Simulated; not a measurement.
Molecular dynamics of Na3H2OsO6

Input:

```yaml
accuracy: low
crystal:
  lattice:
    - [5.90799, 0.0, 0.0]
    - [0.0, 9.654151, 0.0]
    - [-2.93934, 0.0, 5.342984]
  atoms:
    - { symbol: Na, position: [0.02150739, 0.76558284, -0.00412879] }
    - { symbol: Na, position: [1.01156776, 0.24153065, 1.0108189] }
    - { symbol: Na, position: [0.74277004, 0.57240548, 0.28620288] }
    - { symbol: Na, position: [0.23896655, 0.06320222, 0.70063037] }
    - { symbol: Na, position: [0.35457843, 0.41062479, 0.72226655] }
    - { symbol: Na, position: [0.66900283, 0.96896793, 0.17916845] }
    - { symbol: H, position: [0.75054782, 0.55458841, 0.82775645] }
    - { symbol: H, position: [0.28511869, 0.04154578, 0.20165618] }
    - { symbol: H, position: [0.25328783, 0.4270751, 0.20852424] }
    - { symbol: H, position: [0.70221414, 0.9911281, 0.72966128] }
    - { symbol: Os, position: [0.3996756, 0.74673054, 0.63466097] }
    - { symbol: Os, position: [0.60143763, 0.24910567, 0.37883096] }
    - { symbol: O, position: [0.64797878, 0.72498815, 0.54015358] }
    - { symbol: O, position: [0.33357261, 0.2499382, 0.4565724] }
    - { symbol: O, position: [0.31356551, 0.78935284, 0.87542243] }
    - { symbol: O, position: [0.70694304, 0.26392616, 0.14396908] }
    - { symbol: O, position: [0.18231005, 0.59800181, 0.49043455] }
    - { symbol: O, position: [0.76911699, 0.10102072, 0.56280261] }
    - { symbol: O, position: [0.82713993, 0.37160327, 0.60565743] }
    - { symbol: O, position: [0.17650811, 0.85722485, 0.36216936] }
    - { symbol: O, position: [0.68551593, 0.6032093, 0.9202776] }
    - { symbol: O, position: [0.33773067, 0.09397961, 0.10719508] }
    - { symbol: O, position: [0.34335838, 0.42522609, 0.12286917] }
    - { symbol: O, position: [0.60841113, 0.93806968, 0.80503714] }
basis:
  ecutwfc: 150.0
kpoints:
  mp_grid: { grid: [2, 1, 2] }
hamiltonian:
  xc: pbe
scf:
  occupations: { method: fermi_dirac, width: 0.05 }
  lower_state_search: "off"
  max_iter: 78
md:
  timestep: 0.5
  n_steps: 200
  ensemble: nvt_nose_hoover
  temperature: 1920.0
  initial_velocities: maxwell_boltzmann
  seed: 50569
  nose_hoover: { tau: 200.0, chain_length: 3 }
```

Command:

```bash
$ dft run input.yaml --threads 1 --pin off --max-ram 3072MiB --backend cpu --events-out ev --progress --plain --runs-dir out
```

It goes on from the last frame of an earlier run, with new velocities.

Output, in part (step lines):

```
md step     0: t =     0.00 fs  T =  1920.0 K  F+E_penalty+E_count = -38156.22650226 eV  E_kin = 5.708122 eV  conserved = -38150.51838071 eV  (18 SCF iters)
md step     1: t =     0.50 fs  T =  1929.8 K  F+E_penalty+E_count = -38156.25584267 eV  E_kin = 5.737188 eV  conserved = -38150.51865497 eV  (13 SCF iters)
md step     2: t =     1.00 fs  T =  1932.7 K  F+E_penalty+E_count = -38156.26608589 eV  E_kin = 5.745759 eV  conserved = -38150.52032684 eV  (13 SCF iters)
md step     3: t =     1.50 fs  T =  1919.6 K  F+E_penalty+E_count = -38156.22813955 eV  E_kin = 5.707054 eV  conserved = -38150.52108427 eV  (13 SCF iters)
md step     4: t =     2.00 fs  T =  1886.7 K  F+E_penalty+E_count = -38156.12834251 eV  E_kin = 5.609074 eV  conserved = -38150.51926676 eV  (13 SCF iters)
md step     5: t =     2.50 fs  T =  1841.9 K  F+E_penalty+E_count = -38155.99186577 eV  E_kin = 5.475912 eV  conserved = -38150.51595234 eV  (7 SCF iters)
md step     6: t =     3.00 fs  T =  1801.6 K  F+E_penalty+E_count = -38155.86882015 eV  E_kin = 5.356112 eV  conserved = -38150.51271062 eV  (6 SCF iters)
md step     7: t =     3.50 fs  T =  1782.1 K  F+E_penalty+E_count = -38155.80929638 eV  E_kin = 5.298204 eV  conserved = -38150.51110123 eV  (5 SCF iters)
[... lines left out ...]
md step   200: t =   100.00 fs  T =  1948.4 K  F+E_penalty+E_count = -38156.15509754 eV  E_kin = 5.792629 eV  conserved = -38150.51460066 eV  (10 SCF iters)
```

The steps, from the saved trajectory:

```tsv
time (fs)	T (K)	potential energy less start (eV)	conserved less start (meV/atom)
0.0	1920	0.000	0.00
3.0	1802	0.358	0.24
6.0	1794	0.376	-0.01
9.0	1702	0.648	-0.06
12.0	1591	0.980	0.09
15.0	1574	1.030	-0.03
18.0	1577	1.025	0.10
21.0	1656	0.786	-0.16
24.0	1614	0.916	0.03
27.0	1560	1.082	0.17
30.0	1655	0.800	0.02
33.0	1782	0.427	0.02
36.0	1926	-0.005	-0.18
39.0	1964	-0.112	-0.07
42.0	1725	0.611	0.28
45.0	1663	0.795	0.07
48.0	1609	0.955	-0.10
51.0	1581	1.045	-0.02
54.0	1626	0.913	-0.13
57.0	1559	1.124	0.15
60.0	1561	1.117	-0.03
63.0	1579	1.074	0.09
66.0	1635	0.911	0.11
69.0	1846	0.290	0.03
72.0	2021	-0.221	0.02
75.0	2079	-0.390	-0.07
78.0	1963	-0.039	-0.19
81.0	1637	0.944	0.13
84.0	1580	1.116	-0.04
87.0	1590	1.097	0.11
90.0	1636	0.969	0.19
93.0	1767	0.589	0.18
96.0	1870	0.289	0.05
99.0	1955	0.043	-0.14
```

The run went to its last step. The conserved energy stayed within 0.3 meV per atom of its start (net change 0.16 meV per atom), so the integration is sound. A run of 0.1 ps of so small a system gives no equilibrium averages. The plane-wave cutoff is below what these datasets need, so energies and pressures aren't converged. Limits of this set-up: coarse k mesh, low accuracy level.

Mean squared displacements from the first frame to the last, about the centre of mass: Na 0.30 Å², H 0.44 Å², Os 0.06 Å², O 0.21 Å².

Last frame:

```xyz
24
Lattice="5.9080 0.0000 0.0000 0.0000 9.6542 0.0000 -2.9393 0.0000 5.3430" Properties=species:S:1:pos:R:3
Na 0.040 7.441 -0.232
Na 2.858 2.335 5.160
Na 4.056 5.463 2.073
Na -0.648 0.643 3.707
Na -0.173 4.203 4.220
Na 2.683 8.812 1.103
H 2.188 5.402 4.367
H 0.882 0.636 1.256
H 1.515 4.909 1.762
H 1.628 9.548 3.936
Os 0.313 7.194 3.466
Os 2.685 2.445 1.894
O 2.374 7.286 2.723
O 0.465 2.665 2.335
O -0.638 7.073 4.812
O 3.637 2.731 0.608
O 0.241 5.847 2.288
O 2.402 0.588 2.953
O 3.385 3.307 3.061
O -0.505 8.487 2.016
O 1.544 5.790 4.868
O 1.427 1.051 0.651
O 2.015 4.414 1.004
O 1.227 8.887 4.495
```

Time of the run: 6.9 min on 1 thread of Arm Neoverse V1 (shared host), peak memory 0.35 GiB.
